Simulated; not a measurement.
# AlSi2TeO: a trial structure relaxed, part 2 of 3

Where does this trial cell of AlSi2TeO go when cell and atoms are let free?

DFT PBE+D3(BJ), scalar-relativistic, plane waves, PAW.

## Step 3: Rough relaxation on the coarse mesh

input.yaml: that of step 2 with these lines changed.

```diff
@@ -26 +26,6 @@
   eigenvalues: true
+relax:
+  adjacent_minimum: "off"
+  f_tol: 0.04
+  max_steps: 70
+  cell: { stress_2d_tol: 0.16 }
```

The run is started by

```console
dft run input.yaml --threads 1 --pin off --max-ram 2560MiB --backend cpu --events-out ev --progress --plain --runs-dir out
```

Log:

```text
Warning: crystal.periodic: the lattice vector that does not repeat stood 0.000° off the slab's normal, 21.000 Å along it as the deck builds it. The run solves the slab on a vector along the normal, 36.534 Å long, with every atom where it was (on the deck's vector they left 14.63 Å outside them, and the widest stretch free of ions among them is 2.92 Å). A fractional position that the run reports is one of the run's cell, which starts as this one, and not of the deck's: it goes into a deck with that cell's vectors. The slab on that cell runs as it stands in a deck that lists each atom with its symbol and moment, types crystal.periodic and leaves out crystal.checkpoint, crystal.saddle_side, crystal.structure_sha256, crystal.space_group, crystal.setting, crystal.reduce_to_primitive, crystal.supercell, crystal.defects and each atom's wyckoff. Where those keys changed the vectors of the plane, lay the indices of each lattice_plane and lattice_line anew on these rows. Along the normal they count this vector already. An outside_sphere can name other atoms there (type this run's as sites). In the order of the run's atom list the slab is: crystal.lattice: [[3.90654499, 0.0, 0.0], [-1.95327249, 3.38316735, 0.0], [0.0, -0.0, 36.533662480000004]]; position: [0.0, 0.0, 0.22723390584080305]; position: [0.66666667, 0.33333333, 0.37454267355458415]; position: [0.33333333, 0.66666667, 0.3624989869890537]; position: [0.66666667, 0.33333333, 0.20026966592811196]; position: [0.0, 0.0, 0.28243584216744533];
Warning: the atoms were moved onto the symmetric positions of the space group found under crystal.symmetry.tolerance 1.0e-5 (fractional; no operation is sought that the atoms, as they stand in a round, miss by more than twice it, and no atom is moved by as much as it), and the run uses the moved positions. Before a round's move an operation carried an atom to 4.69e-8 Å from where it should land, the largest such distance. Atom 1 (counting from 0) moved farthest, by 2.26e-8 Å; the longest move in fractions of the cell, of whichever atom, is 4.7e-4 of the tolerance, in 1 round. To run the atoms as typed, lower crystal.symmetry.tolerance until the operations that they miss are no longer found, or set crystal.symmetry.detect: false (a key that needs symmetry detection or time reversal refuses this as the deck is read). The cell that the run holds for the slab and the positions used, fractions of it, in the order of the run's atom list, to be typed as slab_cell_height_set says: crystal.lattice: [[3.9065450752360538, -2.8867513194868638e-9, 0.0], [-1.953272535118027, 3.3831672776267894, 0.0], [0.0, 0.0, 36.533662480000004]]; position: [-4.218847481995066e-17, 3.70074342231036e-17, 0.22723390584080305]; position: [0.6666666666666666, 0.3333333333333334, 0.37454267355458415]; position: [0.3333333333333333, 0.6666666666666667, 0.3624989869890537]; position: [0.6666666666666666, 0.3333333333333334, 0.20026966592811196]; position: [-4.218847481995066e-17, 3.70074342231036e-17, 0.28243584216744533]; The lattice was moved too: crystal.lattice misses the space group found at crystal.symmetry.tolerance 1.0e-5 in a digit that the deck types, which is why this is a warning: making the lattice exact moves one of its numbers by a whole unit of that number's last typed decimal, or more. The operation that it misses by the most changes a squared length by the fraction 7.71e-8. The run uses the lattice that is a stretch of the typed one, with no rotation, onto the one that keeps every operation to a double's rounding (on a very oblique basis the stretch itself rounds by more); the deck's lattice vector that moved farthest moved by 8.53e-8 Å. To run the lattice as typed, set crystal.symmetry.tolerance under 2.95e-9, the least fraction by which an operation that the lattice misses changes a squared length (the same key also sets how far an atom may lie from its image, so lowering it can lose operations that the atoms keep only within it), or set crystal.symmetry.detect: false, as for the atoms. crystal.lattice made exact, in Å and degrees: [[3.9065450752360538, -2.8867513194868638e-9, 0.0], [-1.953272535118027, 3.3831672776267894, 0.0], [0.0, 0.0, 36.533662480000004]]. It is of the cell that the run set for the slab: pasted over the deck's crystal.lattice together with the atoms' positions on it (this notice's atoms.positions_frac where the atoms moved, else slab_cell_height_set's deck.positions_frac) it runs the same cell (given as lengths and angles, that cell in the form's own orientation, a rigid turn of the misfit's size from the one run here, for which a checkpoint.post_process_only pass over this run's state can be refused: where this run relaxes nothing, give such a pass this deck's own crystal.lattice, as typed; behind a relaxation, as crystal.lattice, the state's own cell, identity.cell in its checkpoint.json), and a matrix so pasted ends this notice, except on a very skew basis of the lattice, where the rounding of the pasted numbers themselves can read as a misfit: the cell is then moved again, and that move is told again. The lattice as run is in this notice's lattice.as_run_ang field (Run.prep()["deck_notices"] in Python, the deck_notice line of an events file, deck_notices of dft run --dry-run=json, or deck_notices in record.json in the deck's checkpoint.write directory).
Warning: RAYON_NUM_THREADS=1 ignored (pool sized by the plan → 1); use --threads N
crystal.periodic: the lattice vector that does not repeat stood 0.000° off the slab's normal, 21.000 Å along it as the deck builds it. The run solves the slab on a vector along the normal, 36.534 Å long, with every atom where it was (on the deck's vector they left 14.63 Å outside them, and the widest stretch free of ions among them is 2.92 Å). A fractional position that the run reports is one of the run's cell, which starts as this one, and not of the deck's: it goes into a deck with that cell's vectors. The slab on that cell runs as it stands in a deck that lists each atom with its symbol and moment, types crystal.periodic and leaves out crystal.checkpoint, crystal.saddle_side, crystal.structure_sha256, crystal.space_group, crystal.setting, crystal.reduce_to_primitive, crystal.supercell, crystal.defects and each atom's wyckoff. Where those keys changed the vectors of the plane, lay the indices of each lattice_plane and lattice_line anew on these rows. Along the normal they count this vector already. An outside_sphere can name other atoms there (type this run's as sites). In the order of the run's atom list the slab is: crystal.lattice: [[3.90654499, 0.0, 0.0], [-1.95327249, 3.38316735, 0.0], [0.0, -0.0, 36.533662480000004]]; position: [0.0, 0.0, 0.22723390584080305]; position: [0.66666667, 0.33333333, 0.37454267355458415]; position: [0.33333333, 0.66666667, 0.3624989869890537]; position: [0.66666667, 0.33333333, 0.20026966592811196]; position: [0.0, 0.0, 0.28243584216744533];
Engine: dft, aarch64-unknown-linux-gnu
Pseudopotentials: kind: paw
Pseudopotential: Al, paw, valence charge 3, recommended cutoff 420 eV (normal), Al.paw
Pseudopotential: Si, paw, valence charge 4, recommended cutoff 420 eV (normal), Si.paw
Pseudopotential: Te, paw, valence charge 16, recommended cutoff 420 eV (normal), Te.paw
Pseudopotential: O, paw, valence charge 6, recommended cutoff 420 eV (normal), O.paw
Functional definition: PBE
  parameter kappa = 0.804
  parameter beta = 0.06672455060314922
  exchange = pbe_x(kappa = kappa, mu = beta*pi^2/3)
  correlation = pbe_c(beta = beta)
Crystal: 5 atoms, lattice volume = 482.847 Å³
Basis set: ecut = 420 eV, 9567 PW (Γ), exchange–correlation on 54×54×500 points (8 copies of the dense FFT grid, shifted against one another)
Bands: 22, of which v1, the nominal top of the filled ones, is band 17 counted from 1 (16 counted from 0)
Symmetry: 6 space group operations
Space group: P3m1 (ITA 156), of the structure as read, at distance tolerance 7.8e-5 Å
k-points: 7 of 36 (time reversal used)
Non-local potential: Al, projectors of the file, l = 0: 2, l = 1: 2, l = 2: 1
Non-local potential: Si, projectors of the file, l = 0: 2, l = 1: 2, l = 2: 2
Non-local potential: Te, projectors of the file, l = 0: 2, l = 1: 2, l = 2: 2, l = 3: 2
Non-local potential: O, projectors of the file, l = 0: 2, l = 1: 2, l = 2: 1
PAW form: soft (Blöchl's): semilocal exchange-correlation on the pseudo side does not see the compensation charge
PAW one-centre angular grid: Al, 110 points (default); XC on 64 Gauss nodes
PAW one-centre angular grid: Si, 110 points (default); XC on 64 Gauss nodes
PAW one-centre angular grid: Te, 590 points (default); XC on 64 Gauss nodes
PAW one-centre angular grid: O, 110 points (default); XC on 64 Gauss nodes
Initial density: superposition of atomic densities (neutral atoms: chi_scale 0, normalization atom), corrected by the library's trained network
Initial wavefunctions: pseudopotential atomic-orbital guess
Functional: x = pbe(κ = 0.804, μ = 0.2195149727645171), c = pbe(β = 0.06672455060314922)
SCF iter   1: F=—  HF=-9353.665369 eV  |F-HF|=—  |Δ(HF+E_count)|=         —  Δρ=6.68e-3  dr2=7.39e-1  ethr=1.77e-3  ⟨swp⟩=12.9  Hψ=1290  notcnv=0
preconditioner: auto → LDOS  [metal: Δε(μ)=0.033 eV  Ē_g=7.172 eV  σ=0.100 eV  W_gap=0.19  n_scr=20 (ndim 8)  ℏωp=7.7 eV  f_vac=0.703  D(μ)=9.21/eV (n_scr^D=26)  β→1.0]
SCF iter   2: F=—  HF=-9353.625211 eV  |F-HF|=—  |Δ(HF+E_count)|=   4.02e-2  Δρ=3.70e-3  dr2=5.50e-1  ethr=1.77e-3  ⟨swp⟩=2.6  Hψ=229  notcnv=0  defer=6
SCF iter   3: F=—  HF=-9353.627938 eV  |F-HF|=—  |Δ(HF+E_count)|=   2.73e-3  Δρ=2.87e-3  dr2=1.00e-1  ethr=1.67e-3  ⟨swp⟩=1.7  Hψ=153  notcnv=0  defer=6
SCF iter   4: F=—  HF=-9353.625120 eV  |F-HF|=—  |Δ(HF+E_count)|=   2.82e-3  Δρ=7.15e-4  dr2=1.53e-2  ethr=3.04e-4  ⟨swp⟩=1.4  Hψ=219  notcnv=0  defer=6
SCF iter   5: F=—  HF=-9353.624781 eV  |F-HF|=—  |Δ(HF+E_count)|=   3.39e-4  Δρ=7.31e-4  dr2=3.30e-2  ethr=4.64e-5  ⟨swp⟩=1.9  Hψ=192  notcnv=0  defer=6
SCF iter   6: F=—  HF=-9353.624107 eV  |F-HF|=—  |Δ(HF+E_count)|=   6.74e-4  Δρ=1.62e-4  dr2=2.39e-3  ethr=4.64e-5  ⟨swp⟩=1.3  Hψ=152  notcnv=0  defer=6
SCF iter   7: F=—  HF=-9353.624322 eV  |F-HF|=—  |Δ(HF+E_count)|=   2.15e-4  Δρ=8.43e-5  dr2=1.77e-4  ethr=7.24e-6  ⟨swp⟩=2.3  Hψ=215  notcnv=0  defer=6
SCF iter   8: F=—  HF=-9353.624323 eV  |F-HF|=—  |Δ(HF+E_count)|=   4.41e-7  Δρ=1.71e-4  dr2=6.14e-4  ethr=5.36e-7  ⟨swp⟩=3.1  Hψ=263  notcnv=0  defer=6
SCF iter   9: F=—  HF=-9353.624318 eV  |F-HF|=—  |Δ(HF+E_count)|=   4.53e-6  Δρ=4.91e-5  dr2=3.44e-5  ethr=5.36e-7  ⟨swp⟩=1.1  Hψ=148  notcnv=0  defer=6
SCF iter  10: F=—  HF=-9353.624212 eV  |F-HF|=—  |Δ(HF+E_count)|=   1.07e-4  Δρ=9.16e-6  dr2=8.95e-7  ethr=1.04e-7  ⟨swp⟩=1.4  Hψ=154  notcnv=0  defer=6
SCF iter  11: F=—  HF=-9353.624212 eV  |F-HF|=—  |Δ(HF+E_count)|=   3.38e-7  Δρ=5.26e-6  dr2=1.59e-7  ethr=2.71e-9  ⟨swp⟩=3.1  Hψ=276  notcnv=0  defer=6
SCF iter  12: F=-9353.624212 eV  HF=-9353.624212 eV  |F-HF|=1.33e-8  |Δ(HF+E_count)|=   3.16e-8  Δρ=1.33e-6  dr2=2.39e-8  ethr=3.03e-10  ⟨swp⟩=18.9  Hψ=1024  notcnv=0
SCF 1 converged in 12 iterations: F = -9353.624212 eV  dr2 = 2.39e-8
relax step   1: F+E_penalty+E_count = -9353.62421201 eV  Δ(F+E_penalty+E_count) = +0.000e0 eV  max|allowed force component| = 5.977e0 eV/Å  Δτ_max = 0.0000 Å  P = +5.006 N/m  Ω = 482.847 Å³  fix = [c, alpha, beta]  reactions: c +0.000 N/m  (12 SCF iters, dr2 threshold 1.00e-7 eV, accepted)
[... from here on, the SCF cycles and remarks between the steps are left out ...]
relax step   2: F+E_penalty+E_count = -9354.70060282 eV  Δ(F+E_penalty+E_count) = -1.076e0 eV  max|allowed force component| = 3.581e0 eV/Å  Δτ_max = 0.1942 Å  P = +0.252 N/m  Ω = 485.667 Å³  energy of the carried Pulay correction = -5.396e-4 eV  fix = [c, alpha, beta]  reactions: c +0.000 N/m  (12 SCF iters, dr2 threshold 5.00e-7 eV, accepted)
relax step   3: F+E_penalty+E_count = -9354.81280526 eV  Δ(F+E_penalty+E_count) = -1.122e-1 eV  max|allowed force component| = 5.377e0 eV/Å  Δτ_max = 0.1946 Å  P = -1.239 N/m  Ω = 483.340 Å³  energy of the carried Pulay correction = -9.465e-5 eV  fix = [c, alpha, beta]  reactions: c -0.000 N/m  (14 SCF iters, dr2 threshold 5.00e-7 eV, accepted)
relax step   4: F+E_penalty+E_count = -9355.25225598 eV  Δ(F+E_penalty+E_count) = -4.395e-1 eV  max|allowed force component| = 1.596e0 eV/Å  Δτ_max = 0.1982 Å  P = -0.517 N/m  Ω = 480.029 Å³  energy of the carried Pulay correction = +5.424e-4 eV  fix = [c, alpha, beta]  reactions: c -0.000 N/m  (9 SCF iters, dr2 threshold 5.00e-7 eV, accepted)
relax step   5: F+E_penalty+E_count = -9355.61125674 eV  Δ(F+E_penalty+E_count) = -3.590e-1 eV  max|allowed force component| = 8.597e-1 eV/Å  Δτ_max = 0.1949 Å  P = -0.547 N/m  Ω = 476.288 Å³  energy of the carried Pulay correction = +1.267e-3 eV  fix = [c, alpha, beta]  reactions: c -0.000 N/m  (9 SCF iters, dr2 threshold 5.00e-7 eV, accepted)
relax step   6: F+E_penalty+E_count = -9356.00655970 eV  Δ(F+E_penalty+E_count) = -3.953e-1 eV  max|allowed force component| = 8.264e-1 eV/Å  Δτ_max = 0.1949 Å  P = -0.533 N/m  Ω = 473.475 Å³  energy of the carried Pulay correction = +1.816e-3 eV  fix = [c, alpha, beta]  reactions: c -0.000 N/m  (10 SCF iters, dr2 threshold 5.00e-7 eV, accepted)
relax step   7: F+E_penalty+E_count = -9356.36463872 eV  Δ(F+E_penalty+E_count) = -3.581e-1 eV  max|allowed force component| = 7.914e-1 eV/Å  Δτ_max = 0.1950 Å  P = -0.006 N/m  Ω = 471.788 Å³  energy of the carried Pulay correction = +2.147e-3 eV  fix = [c, alpha, beta]  reactions: c -0.000 N/m  (8 SCF iters, dr2 threshold 5.00e-7 eV, accepted)
relax step   8: F+E_penalty+E_count = -9356.57768053 eV  Δ(F+E_penalty+E_count) = -2.130e-1 eV  max|allowed force component| = 3.183e-1 eV/Å  Δτ_max = 0.1991 Å  P = +1.497 N/m  Ω = 476.298 Å³  energy of the carried Pulay correction = +1.266e-3 eV  fix = [c, alpha, beta]  reactions: c +0.000 N/m  (7 SCF iters, dr2 threshold 5.00e-7 eV, accepted)
relax step   9: F+E_penalty+E_count = -9356.63863401 eV  Δ(F+E_penalty+E_count) = -6.095e-2 eV  max|allowed force component| = 2.859e-1 eV/Å  Δτ_max = 0.1236 Å  P = +0.780 N/m  Ω = 489.873 Å³  energy of the carried Pulay correction = -1.339e-3 eV  fix = [c, alpha, beta]  reactions: c +0.000 N/m  (9 SCF iters, dr2 threshold 5.00e-7 eV, accepted)
relax step  10: F+E_penalty+E_count = -9356.66289244 eV  Δ(F+E_penalty+E_count) = -2.426e-2 eV  max|allowed force component| = 3.303e-1 eV/Å  Δτ_max = 0.1802 Å  P = +1.023 N/m  Ω = 493.748 Å³  energy of the carried Pulay correction = -2.069e-3 eV  fix = [c, alpha, beta]  reactions: c +0.000 N/m  (7 SCF iters, dr2 threshold 5.00e-7 eV, accepted)
relax step  11: F+E_penalty+E_count = -9356.66842357 eV  Δ(F+E_penalty+E_count) = -5.531e-3 eV  max|allowed force component| = 3.619e-1 eV/Å  Δτ_max = 0.1629 Å  P = -0.280 N/m  Ω = 507.416 Å³  energy of the carried Pulay correction = -4.599e-3 eV  fix = [c, alpha, beta]  reactions: c -0.000 N/m  (8 SCF iters, dr2 threshold 5.00e-7 eV, accepted)
relax step  12: F+E_penalty+E_count = -9356.67679449 eV  Δ(F+E_penalty+E_count) = -8.371e-3 eV  max|allowed force component| = 2.584e-1 eV/Å  Δτ_max = 0.0495 Å  P = -0.097 N/m  Ω = 503.089 Å³  energy of the carried Pulay correction = -3.805e-3 eV  fix = [c, alpha, beta]  reactions: c -0.000 N/m  (7 SCF iters, dr2 threshold 5.00e-7 eV, accepted)
relax step  13: F+E_penalty+E_count = -9356.67809605 eV  Δ(F+E_penalty+E_count) = -1.302e-3 eV  max|allowed force component| = 3.324e-2 eV/Å  Δτ_max = 0.0151 Å  P = +0.035 N/m  Ω = 502.391 Å³  energy of the carried Pulay correction = -3.677e-3 eV  fix = [c, alpha, beta]  reactions: c +0.000 N/m  (6 SCF iters, dr2 threshold 5.00e-7 eV, accepted)
relax step  14: F+E_penalty+E_count = -9356.68259762 eV  Δ(F+E_penalty+E_count) = -4.502e-3 eV  max|allowed force component| = 3.312e-2 eV/Å  Δτ_max = 0.0000 Å  P = +0.096 N/m  Ω = 502.391 Å³  fix = [c, alpha, beta]  reactions: c +0.000 N/m  stress off target by 9.55e-2 N/m on what of the cell is left free  SCF on the basis re-selected at this cell (its energy is not comparable with the rows above)  (8 SCF iters)
basis re-selected at this cell: Δ(F+E_penalty+E_count) = -4.502e-3 eV, ΔP = +0.060 N/m vs the last step (what re-selecting the basis moved, of the pressure what is left beyond the Pulay correction that the steps carried, after the strain that the cell walked since its last selection, with what the two solves' SCF thresholds leave and, on support functions, any second-order correction that the steps lacked; it is no measure of the basis error at this ecutwfc). This SCF's stress stands 9.55e-2 N/m from its target on what of the cell is left free (relax.cell.stress_2d_tol is 1.60e-1 N/m) and its largest allowed force component is 3.31e-2 eV/Å (relax.f_tol is 4.00e-2 eV/Å): within both
SCF converged after 8 iterations
Free energy (F): -9356.682598 eV
Harris-Foulkes:  -9356.682598 eV  (|F-HF|=5.71e-9)
Internal energy: -9356.676704 eV  (E = F + TS)
E sigma→0 (E₀):  -9356.679651 eV
Entropy (-TS):   -0.005894 eV (-1.179 meV/atom)
Fermi energy:    -4.720838 eV
--- Per-component energies (eV) ---
  E_band       = -647.857977
  E_kinetic    = 456.188216
  E_local      = -51443.930697  (includes V_loc(G=0)·N_el)
  E_nonlocal   = -199.810465
  E_hartree    = 25640.971996
  E_xc         = -346.570171
  E_vxc        = -318.386214  (∫ρ·V_xc dr)
  E_paw        = -6312.670805  (= ΣΔE_a)
  E_vpaw       = -423.865280  (= ΣTr[D̂ρ^β])
  E_aug_tail   = 0.002188  (compensation charges beyond the density's cutoff)
  E_ewald      = 22850.308270
  E_disp       = -1.165237  (pairwise vdW)
  E_smearing   = -0.005894  (= −TS)
  E_closure    = 0.000000  (closes the sum)
  Σ components = -9356.682598   (vs F -9356.682598, Δ=0.00e0)
--- Forces (eV/Å), atoms counted from 1 ---
  atom   1  Al    -0.00000000     0.00000000     0.03312464
  atom   2  Si    -0.00000000     0.00000000    -0.00120986
  atom   3  Si     0.00000000    -0.00000000    -0.00441543
  atom   4  Te     0.00000000     0.00000000    -0.01511425
  atom   5  O      0.00000000    -0.00000000    -0.01236557
  max |Σ_I F_I| component: 1.95e-5 eV/Å
--- 2D stress c σ (N/m, compression-positive) ---
        0.095528       0.000000       0.000000
        0.000000       0.095528      -0.000000
        0.000000      -0.000000       0.000000
  P = ½ c Tr σ = 0.0955 N/m
--- Band table (eV; the first three rows and the last of 7) ---
  k-point 0: bands = ["-40.9218", "-40.9218", "-40.8783", "-40.8783", "-40.8633", "-22.6047", "-16.5320", "-15.1867", "-9.2695", "-7.7346", "-7.7346", "-7.6487", "-6.2951", "-6.1861", "-6.1861", "-5.2017", "-5.2017", "-3.7616", "-1.8357 (-1.8357°)", "-1.3731", "-0.9763", "-0.9763"]
  k-point 1: bands = ["-40.9217", "-40.9206", "-40.8787", "-40.8784", "-40.8627", "-22.5673", "-16.3020", "-14.9621", "-9.3887", "-8.5561", "-8.1029", "-7.7376", "-7.0962", "-6.6631", "-6.0626", "-5.7736", "-5.5529", "-2.4642", "-1.4802 (-1.4802°)", "-1.0225 (-1.0225°)", "-0.6721", "-0.3677"]
  k-point 2: bands = ["-40.9217", "-40.9182", "-40.8795", "-40.8785", "-40.8614", "-22.4916", "-15.7365", "-14.3173", "-10.7563", "-9.6078", "-8.6154", "-8.4042", "-8.0393", "-6.6267", "-6.3628", "-5.7331", "-4.7893", "-2.9076", "-2.0953", "-1.8736", "-0.8317", "0.1184"]
  k-point 6: bands = ["-40.9194", "-40.9187", "-40.8794", "-40.8793", "-40.8605", "-22.4349", "-15.1784", "-12.7484", "-12.7350", "-10.5377", "-9.3487", "-8.7060", "-7.9543", "-7.4784", "-6.7457", "-6.1286", "-3.3428", "-3.3200", "-1.2825", "-1.1586", "0.1857", "0.4764"]
  ° read free of the cell's end (the report's vacuum.weakly_bound_levels)
--- Relaxed structure (13 steps of the walk, 13 accepted, 1 SCFs on fresh bases) ---
  F+E_penalty+E_count = -9356.68259762 eV   max|allowed force component| = 3.312e-2 eV/Å   (the final SCF, on the basis selected at the relaxed cell)
  cell:  # Å, volume = 502.3909 Å³
    - [3.9848221309932637, -2.9445943559357164e-9, -1.4631906030982892e-81]
    - [-1.9924110629465381, 3.4509571964749055, 2.813742842906297e-81]
    - [-1.3683628511406237e-80, 2.2484396819280763e-80, 36.533662480000004]
  atoms:
    - { symbol: Al, position: [-6.727791382662164e-17, 4.2098425328555436e-17, 0.2527123920598181] }
    - { symbol: Si, position: [0.6666666666666667, 0.3333333333333334, 0.33894309777651277] }
    - { symbol: Si, position: [0.33333333333333337, 0.6666666666666669, 0.3379127480643471] }
    - { symbol: Te, position: [0.6666666666666667, 0.3333333333333334, 0.21737917051604222] }
    - { symbol: O, position: [-5.951758634915587e-17, 4.0523748503271827e-17, 0.30003366606327797] }
```

It took 5.2 min on 1 thread of Arm Neoverse N1, shared host; peak memory 0.56 GiB.

Relaxation path:

```
step  energy from step 1 (eV/cell)  largest force component (eV/Å)  area (Å²)
   1                        0.0000                          5.9774     13.216
   2                       -1.0764                          3.5806     13.294
   3                       -1.1886                          5.3766     13.230
   4                       -1.6280                          1.5959     13.139
   5                       -1.9870                          0.8597     13.037
   6                       -2.3823                          0.8264     12.960
   7                       -2.7404                          0.7914     12.914
   8                       -2.9535                          0.3183     13.037
   9                       -3.0144                          0.2859     13.409
  10                       -3.0387                          0.3303     13.515
  11                       -3.0442                          0.3619     13.889
  12                       -3.0526                          0.2584     13.771
  13                       -3.0539                          0.0332     13.751
  14                       -3.0584                          0.0331     13.751
```

Step 1 is the start. The plane-wave basis is chosen anew at step 14, where the geometry repeats and the energy can jump. The program itself set the box along c to 36.5 Å, to cut off the images.

```
                                               before          after
                                 a (Å)          3.907          3.985
                                 b (Å)          3.907          3.985
                                 γ (°)          120.0          120.0
                        area (Å²/atom)           2.64           2.75
thickness between outermost nuclei (Å)           6.37           4.44
                 shortest distance (Å)          2.017          1.729
                           layer group  p3m1 (No. 69)  p3m1 (No. 69)
```

(Part 2 of 3 ends here.)
